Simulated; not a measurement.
# Hf: stress in a strained cell

Aim: deform Hf (equal xx and yy strain of +1 %) and compute stress, forces and field gradients with LAPW, PAW and all-electron datasets made for the crystal.

Program: an electronic-structure code. Level of theory: DFT LDA, scalar-relativistic. These are calculated values, not measurements.

## (1) The structure to begin with

Symmetry: Fm-3m, No. 225, cubic system. The conventional cell has a = 4.440 Å, b = 4.440 Å, c = 4.440 Å, α = 90.00°, β = 90.00°, γ = 90.00°. Around Hf (site symmetry m-3m) lie 12 Hf at 3.14 Å.

Structure file:

```cif
data_structure
_symmetry_space_group_name_H-M 'Fm-3m'
_symmetry_Int_Tables_number 225
_cell_length_a 4.4400
_cell_length_b 4.4400
_cell_length_c 4.4400
_cell_angle_alpha 90.000
_cell_angle_beta 90.000
_cell_angle_gamma 90.000
_cell_volume 87.53
loop_
_atom_site_label
_atom_site_type_symbol
_atom_site_symmetry_multiplicity
_atom_site_Wyckoff_symbol
_atom_site_fract_x
_atom_site_fract_y
_atom_site_fract_z
_atom_site_occupancy
Hf1 Hf 4 a 0.00000 0.00000 0.00000 1
```

The file gives the conventional cell by its symmetry; the runs use the cell typed in the input.

## (2) After the deformation

Space group Fm-3m before, I4/mmm after.

## (3) All-electron LAPW

File input.yaml:

```yaml
crystal:
  lattice:
    - [0.0, 2.2422, 2.22]
    - [2.2422, 0.0, 2.22]
    - [2.2422, 2.2422, 0.0]
  atoms:
    - { symbol: Hf, position: [0.0, 0.0, 0.0] }
kpoints:
  mp_grid: { grid: [13, 13, 13] }
  band_path:
    path:
      - [0.0, 0.0, 0.0]
      - [0.0, 0.5, 0.5]
      - [0.25, 0.75, 0.5]
      - [0.0, 0.5, 0.0]
      - [0.0, 0.0, 0.0]
      - [0.5, 0.5, 0.0]
      - [0.3775125, 0.6224875, 0.0]
      - [-0.3775125, 0.3775125, 0.0]
      - [0.0, 0.0, 0.0]
    npoints: 5
scf:
  occupations: { method: fermi_dirac, width: 0.03 }
hamiltonian:
  xc: lda
  pseudopotentials: { kind: all_electron, lapw: { basis_error: 0.001 } }
output:
  forces: true
  stress: true
  eigenvalues: true
```

Run with:

```
$ dft run input.yaml --threads 1 --pin off --max-ram 3072MiB --backend cpu --events-out ev --progress --plain --runs-dir out
```

Log, cut to the lines that bear on the results:

```text
LAPW: plane waves up to 7.400 Å⁻¹, error target 1.0e-3 eV per atom; small_component_spin mean_spin; Hf in spheres of 1.578 Å, 36 of its electrons in bands, Dirac shells []
[...]
Pseudopotentials: kind: all_electron
Pseudopotential: Hf, LAPW, valence charge 36, Koelling and Harmon's equation, gaussian nucleus
Functional definition: SPW92
[...]
Crystal: 1 atoms, lattice volume = 22.322 Å³
Basis set: ecut = 208.6345069506452 eV, 169 PW (Γ), exchange–correlation at level 2
Bands: 22, of which v1, the nominal top of the filled ones, is band 18 counted from 1 (17 counted from 0)
Symmetry: 16 space group operations
Space group: I4/mmm (ITA 139), of the structure as read, at distance tolerance 2.8e-5 Å
k-points: 196 of 2197
[...]
SCF iter   1: F=—  HF=-410005.926019 eV  |F-HF|=—  |Δ(HF+E_count)|=         —  Δρ=1.78e-2  dr2=5.01e-2  ethr=1.38e-4  ⟨swp⟩=2.9  Hψ=27562  notcnv=0
[...]
SCF iter   8: F=-410005.816657 eV  HF=-410005.816657 eV  |F-HF|=1.44e-8  |Δ(HF+E_count)|=   8.20e-8  Δρ=1.18e-5  dr2=2.97e-8  ethr=2.95e-9  ⟨swp⟩=2.0  Hψ=12972  notcnv=0
[...]
the search or the solves at the SCF's close seem to have found levels that the self-consistency loop had missed (the run counts 1). By its estimate they hold under 1e-12 electrons; where the run keeps them, the occupations were computed again with them
NSCF: frozen V_eff on 41 k-points
SCF converged after 8 iterations
Free energy (F): -410005.816657 eV
[...]
E sigma→0 (E₀):  -410005.814332 eV
Entropy (-TS):   -0.004649 eV (-4.649 meV/atom)
Fermi energy:    19.745076 eV
[...]
--- Forces (eV/Å), atoms counted from 1 ---
  atom   1  Hf    -0.00000000    -0.00000000     0.00000000
[...]
--- Stress (GPa, compression-positive) ---
       -7.432515      -0.000000      -0.000000
       -0.000000      -7.432515       0.000000
       -0.000000       0.000000      -7.256748
  P = ⅓ Tr σ = -7.3739 GPa (-73.739 kbar)
--- Band table (eV; the first three rows and the last of 196) ---
  k-point 0: bands = ["-181.0197", "-181.0184", "-181.0067", "-181.0067", "-181.0053", "-41.9506", "-10.2183", "-10.2180", "-10.2180", "8.0349", "8.0541", "8.0541", "8.0548", "8.1283", "8.1283", "8.1288", "12.5744", "21.0421", "21.0421", "21.1568", "23.7493", "23.9138"]
[...]
```

It took 20 s on 1 thread of Arm Neoverse V1, shared host; peak memory 0.38 GiB.

This run gives: pressure -7.37 GPa; no gap.

## (4) PAW with frozen cores

File input.yaml:

```yaml
crystal:
  lattice:
    - [0.0, 2.2422, 2.22]
    - [2.2422, 0.0, 2.22]
    - [2.2422, 2.2422, 0.0]
  atoms:
    - { symbol: Hf, position: [0.0, 0.0, 0.0] }
kpoints:
  mp_grid: { grid: [13, 13, 13] }
scf:
  occupations: { method: fermi_dirac, width: 0.03 }
hamiltonian:
  xc: lda
  pseudopotentials: { kind: paw }
output:
  forces: true
  stress: true
  eigenvalues: true
  efg: { contact_densities: true }
```

Run with:

```
$ dft run input.yaml --threads 1 --pin off --max-ram 3072MiB --backend cpu --events-out ev --progress --plain --runs-dir out
```

Log, cut to the lines that bear on the results:

```text
Hf: output.efg is read without spin–orbit coupling, which moves field gradients at and beside such atoms by some per cent and up to a factor of two; PAW files take it under magnetization.noncollinear and magnetization.spin_orbit
[...]
Pseudopotentials: kind: paw
Pseudopotential: Hf, paw, valence charge 26, recommended cutoff 420 eV (normal)
Functional definition: SPW92
[...]
Crystal: 1 atoms, lattice volume = 22.322 Å³
Basis set: ecut = 420 eV, 427 PW (Γ)
Bands: 17, of which v1, the nominal top of the filled ones, is band 13 counted from 1 (12 counted from 0)
Symmetry: 16 space group operations
Space group: I4/mmm (ITA 139), of the structure as read, at distance tolerance 2.8e-5 Å
k-points: 196 of 2197
[...]
SCF iter   1: F=—  HF=-15476.756251 eV  |F-HF|=—  |Δ(HF+E_count)|=         —  Δρ=3.95e-3  dr2=1.39e-3  ethr=1.77e-3  ⟨swp⟩=5.4  Hψ=14503  notcnv=0
[...]
SCF converged after 6 iterations
Free energy (F): -15476.756142 eV
[...]
E sigma→0 (E₀):  -15476.753816 eV
Entropy (-TS):   -0.004652 eV (-4.652 meV/atom)
Fermi energy:    19.424079 eV
[...]
--- Forces (eV/Å), atoms counted from 1 ---
  atom   1  Hf    -0.00000000     0.00000000     0.00000000
[...]
--- Stress (GPa, compression-positive) ---
       -7.461184      -0.000000       0.000000
       -0.000000      -7.461184       0.000000
        0.000000       0.000000      -7.284930
  P = ⅓ Tr σ = -7.4024 GPa (-74.024 kbar)
--- PAW observables at the nuclei: V_zz in 10²¹ V/m², potentials from the cell's mean, atoms counted from 1 ---
  atom   1  Hf V_zz =    +1.163765   η = 0.0000   by run symmetry: allowed
            electrostatic potential = -14183.775347 V   contact ρ = 7500280.024707 e/Å³
--- Band table (eV; the first three rows and the last of 196) ---
  k-point 0: bands = ["-42.2740", "-10.5419", "-10.5415", "-10.5415", "7.7098", "7.7291", "7.7291", "7.7298", "7.8032", "7.8032", "7.8036", "12.2540", "20.7218", "20.7218", "20.8366", "23.4284", "23.5928"]
[...]
```

Wall time 5.3 s (1 thread of Arm Neoverse V1, shared host); peak memory 0.39 GiB.

This run gives: pressure -7.40 GPa; no gap; Vzz Hf 1.16 (η = 0.00) (10²¹ V/m²).

## (5) All-electron PAW on datasets made for the crystal

Edit input.yaml of step 4 so:

```diff
@@ -13,3 +13,3 @@
   xc: lda
-  pseudopotentials: { kind: paw }
+  pseudopotentials: { kind: all_electron, datasets: crystal }
 output:
```

Run with:

```
$ dft run input.yaml --threads 1 --pin off --max-ram 3072MiB --backend cpu --events-out ev --progress --plain --runs-dir out
```

Log, cut to the lines that bear on the results:

```text
[...]
band count auto-derived: 18 (N_el = 26.0; filled up to band 13; 17 by the electrons, moments and atoms)
Hf: output.efg is read without spin–orbit coupling, which moves field gradients at and beside such atoms by some per cent and up to a factor of two; PAW files take it under magnetization.noncollinear and magnetization.spin_orbit
[...]
Pseudopotentials: kind: all_electron
Pseudopotential: Hf, paw, valence charge 26, recommended cutoff 400 eV (normal), Koelling and Harmon's equation, gaussian nucleus
Functional definition: SPW92
[...]
Crystal: 1 atoms, lattice volume = 22.322 Å³
Basis set: ecut = 400 eV, 411 PW (Γ)
Bands: 18, of which v1, the nominal top of the filled ones, is band 13 counted from 1 (12 counted from 0)
Symmetry: 16 space group operations
Space group: I4/mmm (ITA 139), of the structure as read, at distance tolerance 2.8e-5 Å
k-points: 196 of 2197
[...]
Fermi energy:    19.745001 eV
[...]
  The terms above E_closure are by the made datasets' own strengths, without shells solved beside the bands.
--- Forces (eV/Å), atoms counted from 1 ---
  atom   1  Hf     0.00000000    -0.00000000     0.00000000
[...]
--- Stress (GPa, compression-positive) ---
       -7.434120      -0.000000      -0.000000
       -0.000000      -7.434120       0.000000
       -0.000000       0.000000      -7.258186
  P = ⅓ Tr σ = -7.3755 GPa (-73.755 kbar)
--- PAW observables at the nuclei: V_zz in 10²¹ V/m², potentials from the cell's mean, atoms counted from 1 ---
  atom   1  Hf V_zz =    +1.165343   η = 0.0000   by run symmetry: allowed
            electrostatic potential = -14177.860409 V   contact ρ = 7496628.254287 e/Å³
--- Band table (eV; the first three rows and the last of 196) ---
  k-point 0: bands = ["-41.9506", "-10.2183", "-10.2181", "-10.2181", "8.0345", "8.0544", "8.0544", "8.0552", "8.1283", "8.1283", "8.1288", "12.5744", "21.0420", "21.0420", "21.1567", "23.7494"]
[...]
```

Wall time 16 s (1 thread of Arm Neoverse V1, shared host); peak memory 0.54 GiB.

Result: pressure -7.38 GPa; no gap; Vzz Hf 1.17 (η = 0.00) (10²¹ V/m²).

## (6) Side by side

Stress (GPa, compression positive):

| method | xx | yy | zz | yz | xz | xy |
| --- | --- | --- | --- | --- | --- | --- |
| LAPW | -7.43 | -7.43 | -7.26 | 0.00 | 0.00 | 0.00 |
| PAW | -7.46 | -7.46 | -7.28 | 0.00 | 0.00 | 0.00 |
| crystal datasets | -7.43 | -7.43 | -7.26 | 0.00 | 0.00 | 0.00 |

| method | pressure (GPa) | Vzz Hf (10²¹ V/m²) | SCF cycles, all passes |
| --- | --- | --- | --- |
| LAPW | -7.37 | – | 8 |
| PAW | -7.40 | 1.16 | 6 |
| crystal datasets | -7.38 | 1.17 | 9 |

## (7) Outcome

| quantity | value |
| --- | --- |
| pressure | LAPW -7.37, PAW -7.40, crystal datasets -7.38 GPa |
| largest shear or deviatoric stress (LAPW) | 0.12 GPa |

What this shows: The largest part of the stress beyond the pressure is 0.12 GPa in size, in the zz component. No run of the undeformed cell stands beside it, so the pressure holds what the given cell had before the change. PAW: stress within 0.03 GPa of LAPW. Crystal datasets: stress within 0.01 GPa of LAPW. Spin-orbit coupling is left out, though the cell holds Hf; in elements this heavy it can shift bands and gaps by tenths of an eV.
